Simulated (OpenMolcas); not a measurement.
**Re⁴⁺ among point charges: CASSCF and CASPT2 levels and susceptibility**

Aim: the splitting of the states of Re⁴⁺ in the field of 5 point charges, its lowest levels with spin-orbit coupling and its magnetic susceptibility.

The numbers are computed with OpenMolcas 26.06 (state-averaged CASSCF and CASPT2, spin-orbit coupling by RASSI with atomic mean-field integrals), except any that are marked as measured or tabulated.

### 1 Starting point

| Property | Result |
| --- | --- |
| Species | Re⁴⁺ (rhenium, Z = 75, 71 electrons) |
| Basis | ANO-RCC-VTZP [8s7p5d3f2g1h], 104 functions |
| Scalar Hamiltonian | DKH2, point nucleus |
| Inactive shells | 1s 2s 2p 3s 3p 3d 4s 4p 4d 4f 5s 5p |
| Active space | 3 electrons in 5 orbitals (5d) |
| Some configurations of this space | 5d³ |
| Orbitals | optimised for each spin and parity, averaged over all roots |

Outer shells as boxes (Hund's rule):

5d3
```
5d [↑ ][↑ ][↑ ][  ][  ]
```

The ion sits among 5 point charges of -1 e arranged as a trigonal bipyramid (D3h), 2.01 Å from the ion, with the axial distance 1.829 Å.

Each step is its own input file, run in one work folder so that later steps find the files of earlier ones. Labels, J, g values, rates, χT and fits are worked out afterwards by a script from the matrices that RASSI stores.

### 2 One- and two-electron integrals

File a.inp:

```
&GATEWAY
Coord
1

Re 0.0 0.0 0.0
Basis=ANO-RCC-VTZP
Group=NoSym
NoMove
AngMom=0.0 0.0 0.0
AMFI
XField
5 Angstrom 0
2.010000 0.000000 0.000000 -1.000000
-1.005000 1.740711 0.000000 -1.000000
-1.005000 -1.740711 0.000000 -1.000000
0.000000 0.000000 1.829100 -1.000000
0.000000 0.000000 -1.829100 -1.000000
&SEWARD
```

On the command line:

```bash
$ OMP_NUM_THREADS=1 MOLCAS_MEM=1689 MOLCAS_PROJECT=a pymolcas a.inp > a.log
```

Output:

```text
Basis set label: RE.ANO-RCC...8S7P5D3F2G1H.

      Electronic valence basis set:
      ------------------
      Associated Effective Charge  75.000000 au
      Associated Actual Charge     75.000000 au
      Nuclear Model: Point charge

      Shell  nPrim  nBasis  Cartesian Spherical Contaminant
         s      24       8        X
         p      21       7        X
         d      15       5                 X
         f      11       3                 X
         g       4       2                 X
         h       2       1                 X
                  Relativistic Douglas-Kroll-Hess integrals:
                    - DKH order of Hamiltonian: 2
                    - DKH order of Properties : 0
                  Atomic mean-field integrals
```

### 3 CASSCF: quartets, 10 roots

File a.inp:

```
&RASSCF
FileOrb=start.orb
Symmetry=1
Spin=4
nActEl=3 0 0
Inactive=34
Ras2=5
CIRoot=10 10 1
SDav=10
CIMx=300
Iter=120 100
PrWF=0.3
OrbListing=Nothing
MaxOrb=0
>>> COPY $Project.JobIph JOB001
```

start.orb holds the contracted functions of the basis, ordered by shell, or the orbitals of the step before.

Output, shortened:

```text
[...]
      Number of active orbitals                  5
[...]
      Spin quantum number                      1.5
[...]
      Active orbitals                            5
[...]
      Number of CSFs                            10
      Number of root(s) required                10
[...]
      Convergence after 11 iterations
[...]
      Natural orbitals and occupation numbers for root  1
      sym 1:  -0.000000   1.000000  -0.000000   1.000000   1.000000
      Natural orbitals and occupation numbers for root  2
      sym 1:   1.000000   1.000000  -0.000000   1.000000  -0.000000
      Natural orbitals and occupation numbers for root  3
      sym 1:   0.118053   0.881947   0.881947   0.118053   1.000000
::    RASSCF root number  1 Total energy: -16678.86677818
::    RASSCF root number  2 Total energy: -16678.86677818
::    RASSCF root number  3 Total energy: -16678.85661774
[...]
::    RASSCF root number  7 Total energy: -16678.82880793
::    RASSCF root number  8 Total energy: -16678.79028432
::    RASSCF root number  9 Total energy: -16678.79028432
::    RASSCF root number 10 Total energy: -16678.76652728
```

### 4 CASSCF: doublets, 40 roots

File a.inp:

```
&RASSCF
FileOrb=start.orb
Symmetry=1
Spin=2
nActEl=3 0 0
Inactive=34
Ras2=5
CIRoot=40 40 1
SDav=40
CIMx=300
Iter=120 100
PrWF=0.3
OrbListing=Nothing
MaxOrb=0
>>> COPY $Project.JobIph JOB002
```

On the command line:

```bash
$ OMP_NUM_THREADS=1 MOLCAS_MEM=1689 MOLCAS_PROJECT=a pymolcas a.inp > a.log
```

Output, shortened:

```text
[...]
      Number of active orbitals                  5
[...]
      Spin quantum number                      0.5
[...]
      Active orbitals                            5
[...]
      Number of CSFs                            40
      Number of root(s) required                40
[...]
      Convergence after  8 iterations
[...]
      Natural orbitals and occupation numbers for root  1
      sym 1:   0.172155   0.831801   0.051295   0.896827   1.047922
      Natural orbitals and occupation numbers for root  2
      sym 1:   0.049595   0.831801   1.047684   0.896827   0.174093
      Natural orbitals and occupation numbers for root  3
      sym 1:   0.034845   0.923929   0.497013   0.996225   0.547988
::    RASSCF root number  1 Total energy: -16678.79834970
::    RASSCF root number  2 Total energy: -16678.79834970
::    RASSCF root number  3 Total energy: -16678.79812873
[...]
::    RASSCF root number 27 Total energy: -16678.73304558
::    RASSCF root number 28 Total energy: -16678.73304558
::    RASSCF root number 29 Total energy: -16678.70872175
::    RASSCF root number 30 Total energy: -16678.70872175
```

### 5 RASSI: spin-orbit coupling between the states

File a.inp:

```
&RASSI
NrOfJobIphs=2 10 40
1 2 3 4 5 6 7 8 9 10
1 2 3 4 5 6 7 8 9 10 11 12 13 14 15 16 17 18 19 20 21 22 23 24 25 26 27
28 29 30 31 32 33 34 35 36 37 38 39 40
IphNames
JOB001
JOB002
EJob
SpinOrbit
DIPRint=1.0
SOCoupling=1000.0
Subsets=2
Property=9
'ANGMOM' 1 'ANGMOM' 2 'ANGMOM' 3 'MLTPL  1' 1 'MLTPL  1' 2 'MLTPL  1' 3
'AMFI' 1 'AMFI' 2 'AMFI' 3
SOProperty=3
'ANGMOM' 1 'ANGMOM' 2 'ANGMOM' 3
```

On the command line:

```bash
$ OMP_NUM_THREADS=1 MOLCAS_MEM=1689 MOLCAS_PROJECT=a pymolcas a.inp > a.log
```

Output:

```text
SPIN-FREE ENERGIES:
  (Shifted by EMIN (a.u.) =     -16678.8667781843)

 SF State       Relative EMIN(au)   Rel lowest level(eV)    D:o, cm**(-1)      L_eff

     1             0.0000000000        0.0000000000              0.0000         3.0
     2             0.0000000012        0.0000000325              0.0003         3.0
     3             0.0101604432        0.2764797432           2229.9595         2.8
     4             0.0101604432        0.2764797432           2229.9595         2.8
     5             0.0319942397        0.8706076142           7021.9240         3.0
     6             0.0379060950        1.0314773926           8319.4262         3.0
     7             0.0379702576        1.0332233461           8333.5083         3.0
    11             0.0684284797        1.8620337910          15018.3154         4.0
    12             0.0684284807        1.8620338189          15018.3156         4.0
    13             0.0686494504        1.8680467104          15066.8128         4.2
    14             0.0686494504        1.8680467104          15066.8128         4.2
    15             0.0706703122        1.9230371619          15510.3407         3.9
    16             0.0706703122        1.9230371619          15510.3407         3.9
    17             0.0730512302        1.9878252414          16032.8918         5.0
    18             0.0730512302        1.9878252414          16032.8918         5.0
    19             0.0735279990        2.0007987808          16137.5305         3.7
    20             0.0757520861        2.0613192734          16625.6612         4.0
    21             0.0761317608        2.0716507476          16708.9901         4.0
     8             0.0764938638        2.0815040732          16788.4626         1.4
     9             0.0764938638        2.0815040732          16788.4626         1.4
    22             0.0825660128        2.2467356639          18121.1452         2.1
    23             0.0825660128        2.2467356639          18121.1452         2.1
    24             0.0887067167        2.4138327294          19468.8739         3.0
    25             0.0924979338        2.5169970045          20300.9499         3.5
    26             0.0924979338        2.5169970045          20300.9499         3.5
    10             0.1002509014        2.7279659987          22002.5296         1.0
    27             0.1083987292        2.9496796894          23790.7711         4.8
    28             0.1083987292        2.9496796894          23790.7711         4.8
    29             0.1108010154        3.0150492257          24318.0120         3.9
    30             0.1108010154        3.0150492257          24318.0120         3.9
    31             0.1134113169        3.0860791500          24890.9070         4.8
    32             0.1135931171        3.0910261834          24930.8075         4.8
    33             0.1167461957        3.1768258231          25622.8283         2.4
    34             0.1223457126        3.3291964399          26851.7802         4.0
    35             0.1315603560        3.5799396615          28874.1606         3.1
    36             0.1315603560        3.5799396615          28874.1606         3.1
    37             0.1337326003        3.6390494415          29350.9132         3.9
    38             0.1337326003        3.6390494415          29350.9132         3.9
    39             0.1580564358        4.3009347220          34689.3780         2.9
    40             0.1580564358        4.3009347220          34689.3780         2.9
Eigenvalues of complex Hamiltonian:
   -----------------------------------
  (Shifted by EMIN (a.u.) =     -16678.8667781843)

 SO State       Relative EMIN(au)   Rel lowest level(eV)    D:o, cm**(-1)     J-value

     1            -0.0354743758        0.0000000000              0.0000         1.6
     2            -0.0354743758        0.0000000000              0.0000         1.6
     3            -0.0286906310        0.1845951001           1488.8599         1.4
     4            -0.0286906310        0.1845951001           1488.8599         1.4
     5            -0.0117662331        0.6451314271           5203.3359         1.7
     6            -0.0117662331        0.6451314271           5203.3359         1.7
     7            -0.0116778562        0.6475362857           5222.7324         2.4
     8            -0.0116778562        0.6475362857           5222.7324         2.4
     9            -0.0005002266        0.9516950815           7675.9385         2.3
    10            -0.0005002266        0.9516950815           7675.9385         2.3
    11             0.0030954886        1.0495394773           8465.1068         3.2
    12             0.0030954886        1.0495394773           8465.1068         3.2
    13             0.0055166303        1.1154220990           8996.4859         2.2
    14             0.0055166303        1.1154220990           8996.4859         2.2
    15             0.0138093059        1.3410772966          10816.5179         3.0
    16             0.0138093059        1.3410772966          10816.5179         3.0
    17             0.0164390881        1.4126373166          11393.6883         3.0
    18             0.0164390881        1.4126373166          11393.6883         3.0
    19             0.0273189183        1.7086925792          13781.5351         3.7
    20             0.0273189183        1.7086925792          13781.5351         3.7
    21             0.0303831082        1.7920734332          14454.0470         3.0
    22             0.0303831082        1.7920734332          14454.0470         3.0
    23             0.0330898529        1.8657277083          15048.1088         4.0
    24             0.0330898529        1.8657277083          15048.1088         4.0
    25             0.0333677472        1.8732895993          15109.0996         2.5
    26             0.0333677472        1.8732895993          15109.0996         2.5
    27             0.0370193514        1.9726548115          15910.5341         1.8
    28             0.0370193514        1.9726548115          15910.5341         1.8
    29             0.0415763495        2.0966570473          16910.6795         2.1
    30             0.0415763495        2.0966570473          16910.6795         2.1
    31             0.0522844205        2.3880385022          19260.8295         2.0
    32             0.0522844205        2.3880385022          19260.8295         2.0
    33             0.0525966335        2.3965342518          19329.3523         2.0
    34             0.0525966335        2.3965342518          19329.3523         2.0
    35             0.0574996771        2.5299528645          20405.4460         3.2
    36             0.0574996771        2.5299528645          20405.4460         3.2
    37             0.0606337562        2.6152355000          21093.2968         3.5
    38             0.0606337562        2.6152355000          21093.2968         3.5
    39             0.0622829601        2.6601126249          21455.2553         2.1
    40             0.0622829601        2.6601126249          21455.2553         2.1
    41             0.0633629734        2.6895012846          21692.2908         1.7
Weights of the five most important spin-orbit-free states for each spin-orbit state.

 SO State  Total energy (au)           Spin-free states, spin, and weights
 -------------------------------------------------------------------------------------------------------
    1        -0.035474       1 1.5  0.2687    2 1.5  0.2687    3 1.5  0.1473    4 1.5  0.1473    5 1.5  0.0576
    2        -0.035474       1 1.5  0.2687    2 1.5  0.2687    3 1.5  0.1473    4 1.5  0.1473    5 1.5  0.0576
    3        -0.028691       1 1.5  0.2988    2 1.5  0.2988    4 1.5  0.0852    3 1.5  0.0852    6 1.5  0.0617
    4        -0.028691       1 1.5  0.2988    2 1.5  0.2988    4 1.5  0.0852    3 1.5  0.0852    6 1.5  0.0617
    5        -0.011766       2 1.5  0.3532    1 1.5  0.3532    3 1.5  0.0767    4 1.5  0.0767    6 1.5  0.0488
    6        -0.011766       2 1.5  0.3532    1 1.5  0.3532    3 1.5  0.0767    4 1.5  0.0767    6 1.5  0.0488
    7        -0.011678       4 1.5  0.2922    3 1.5  0.2922    5 1.5  0.1611    1 1.5  0.1041    2 1.5  0.1041
    8        -0.011678       4 1.5  0.2922    3 1.5  0.2922    5 1.5  0.1611    1 1.5  0.1041    2 1.5  0.1041
    9        -0.000500       4 1.5  0.2315    3 1.5  0.2315    6 1.5  0.1407    7 1.5  0.1403    5 1.5  0.1274
   10        -0.000500       4 1.5  0.2315    3 1.5  0.2315    6 1.5  0.1407    7 1.5  0.1403    5 1.5  0.1274
   11         0.003095       3 1.5  0.3376    4 1.5  0.3376    1 1.5  0.1036    2 1.5  0.1036    5 1.5  0.0222
   12         0.003095       3 1.5  0.3376    4 1.5  0.3376    1 1.5  0.1036    2 1.5  0.1036    5 1.5  0.0222
```

Time for these steps: 18 s (1 thread of Intel Xeon 6975P-C (Granite Rapids), shared host).

States without spin-orbit coupling:

```csv
state,degeneracy,E (cm-1),free-ion L (%)
4E,2,0,F (100)
4E,2,2230,F (86)
4A2,1,7022,F (99)
4A1,1,8319,F (100)
4A2,1,8334,F (100)
2E,2,15018,G (77)
2E,2,15067,G (77)
2E,2,15510,G (69)
2E,2,16033,H (100)
2A1,1,16138,G (83)
2A2,1,16626,G (77)
2A1,1,16709,G (77)
4E,2,16788,P (86)
2E,2,18121,D (48)
2A2,1,19469,P (61)
2E,2,20301,D (50)
4A2,1,22003,P (99)
2E,2,23791,H (77)
2E,2,24318,H (43)
2A1,1,24891,H (83)
2A2,1,24931,H (83)
2A1,1,25623,D (83)
2A2,1,26852,H (64)
2E,2,28874,D (41)
```

With spin-orbit coupling:

```csv
E (cm-1),Degeneracy,Label,2S+1,g
0.0,2,E1/2,4,0.83 0.92 0.92
1489,2,E3/2,4,0.00 0.00 2.23
5203,2,E1/2,4,0.00 0.00 6.09
5223,2,E1/2,4,2.20 3.26 3.26
7676,2,E3/2,4,0.00 0.00 2.96
8465,2,E1/2,4,0.84 4.44 4.44
8996,2,E1/2,4,0.01 0.01 9.63
10817,2,E1/2,4,0.01 0.01 7.12
11394,2,E3/2,4,0.00 0.00 1.69
13782,2,E3/2,4,0.00 0.00 4.73
14454,2,E1/2,4,0.11 0.11 4.43
15048,2,E1/2,4,1.77 5.29 5.29
15109,2,E1/2,4,0.11 0.11 7.27
15911,2,E3/2,2,0.00 0.00 10.15
16911,2,E1/2,2,1.93 1.93 2.07
19261,2,E1/2,2,0.87 1.46 1.46
19329,2,E3/2,4,0.00 0.00 3.71
20405,2,E1/2,2,0.06 0.06 5.80
21093,2,E3/2,2,0.00 0.00 3.69
21455,2,E1/2,2,0.00 0.00 6.79
21692,2,E3/2,2,0.00 0.00 9.76
22521,2,E1/2,2,0.10 0.10 7.76
22848,2,E1/2,2,1.38 2.01 2.01
23628,2,E3/2,2,0.00 0.00 3.01
```

The table of states holds 24 of 33 computed; the rest, higher up, is left out. Labels of spin-orbit levels are those of the rotation subgroup (D3 for D3h). Principal g values are given for doublets only; a zero marks a field direction without first-order Zeeman splitting.

Powder χT (cm³ K/mol): 0.08 at 2 K, 0.08 at 5 K, 0.08 at 10 K, 0.08 at 20 K, 0.08 at 50 K, 0.09 at 100 K, 0.09 at 150 K, 0.10 at 200 K, 0.10 at 250 K, 0.11 at 300 K.

(Part 1 of 2 ends here.)
